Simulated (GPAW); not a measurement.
Runs of GPAW 26.7.0 on As2Se. Symmetry: I4_1/amd, No. 141, tetragonal system. Conventional cell: a = 7.059 Å, b = 7.059 Å, c = 5.307 Å, α = 90.00°, β = 90.00°, γ = 90.00°. Se (site symmetry -4m2) is surrounded by 4 As at 2.66 Å. As (site symmetry 2/m) is surrounded by 2 Se at 2.66 Å and 4 As at 2.83 Å. The cell comes from a database or a generator and needn't be the stable form of this composition.

```tsv
task	level	potentials or basis	cell	k mesh	cutoff (eV)	maxiter	convergence	optimizer	fmax	max steps	gap on the mesh (eV)	pressure (GPa)	relaxed volume (Å³/atom)
single point	PBE	GPAW PAW data sets (gpaw-data 1.2.1), pw	as given	5 × 5 × 5	450	120	default	-	-	-	none	0.2	-
relaxation of cell and atoms	PBEsol	PAW data sets generated in the run's folder for this functional, pw	relaxed	5 × 5 × 5	600	150	density=1e-05 forces=0.0001	BFGS	0.02 eV/Å	60	none	0.0	21.08
band structure	LDA	the program's PAW data sets (release 1.2.1) made for this functional, pw	as given	5 × 5 × 5	600	150	-	-	-	-	-	-4.6	-
relaxation of cell and atoms	PBEsol+D4	PAW data sets generated in the run's folder for this functional, pw	relaxed	5 × 5 × 5	600	150	density=1e-05 forces=0.0001	BFGS	0.02 eV/Å	60	none	-0.1	20.58
relaxation of cell and atoms	PBEsol+D3(BJ)+ATM	PAW data sets generated in the run's folder for this functional, pw	relaxed	5 × 5 × 5	600	150	density=1e-05 forces=0.0001	BFGS	0.02 eV/Å	60	none	-0.1	(a)
single point	PBEsol	PAW data sets generated in the run's folder for this functional, pw	as given	6 × 6 × 6	600	150	-	-	-	-	none	-3.6	-
relaxation of cell and atoms	PBEsol+D3	PAW data sets generated in the run's folder for this functional, pw	relaxed	5 × 5 × 5	600	150	density=1e-05 forces=0.0001	BFGS	0.02 eV/Å	60	none	0.0	20.73
band structure	PBE	GPAW PAW data sets (gpaw-data 1.2.1), pw	as given	5 × 5 × 5	600	150	-	-	-	-	-	0.2	-
relaxation of cell and atoms	PBEsol+D3(BJ)	PAW data sets generated in the run's folder for this functional, pw	relaxed	5 × 5 × 5	600	150	density=1e-05 forces=0.0001	BFGS	0.02 eV/Å	60	none	0.0	20.28
single point	LDA	the program's PAW data sets (release 1.2.1) made for this functional, pw	as given	5 × 5 × 5	450	120	default	-	-	-	none	-4.6	-
band structure	r2SCAN	GPAW PAW data sets (gpaw-data 1.2.1), pw	as given	5 × 5 × 5	600	150	-	-	-	-	-	(b)	-
```

Alike in all rows: no spin polarisation; smearing fermi-dirac 0.05 eV.

**Question.** Estimate the missing entries.

**Answer.** (a) 20.39; (b) -1.4.

Caveats: the real-space grid changes only in steps as the cell moves (some runs); pairwise dispersion overbinds metals, which lowers pressure and volume (some runs); the cutoff is short for stress and forces, so pressures can be off by a GPa or more (some runs); the PAW data sets were made with another functional, which shifts forces and pressure a little (some runs).

A k mesh can miss the band edges, and the runs leave out spin-orbit coupling on As, Se.

A gap of «none» marks a metal or a gap under the smearing width.

Not every run made on this cell is shown here.

Time and hardware: 11 timed runs behind this (inputs of 6 atoms) took 25 s to 6.4 min of wall time each (median 2.4 min), on one thread of various Arm Neoverse and Intel Xeon processors. For example: PBE single point, 25 s; LDA band structure, 81 s; PBEsol+D3(BJ) cell relaxation, 2.3 min; PBE band structure, 2.4 min; PBEsol cell relaxation, 2.5 min; r2SCAN band structure, 6.4 min. This isn't a like-for-like benchmark. The hosts were shared, so the times are rough.
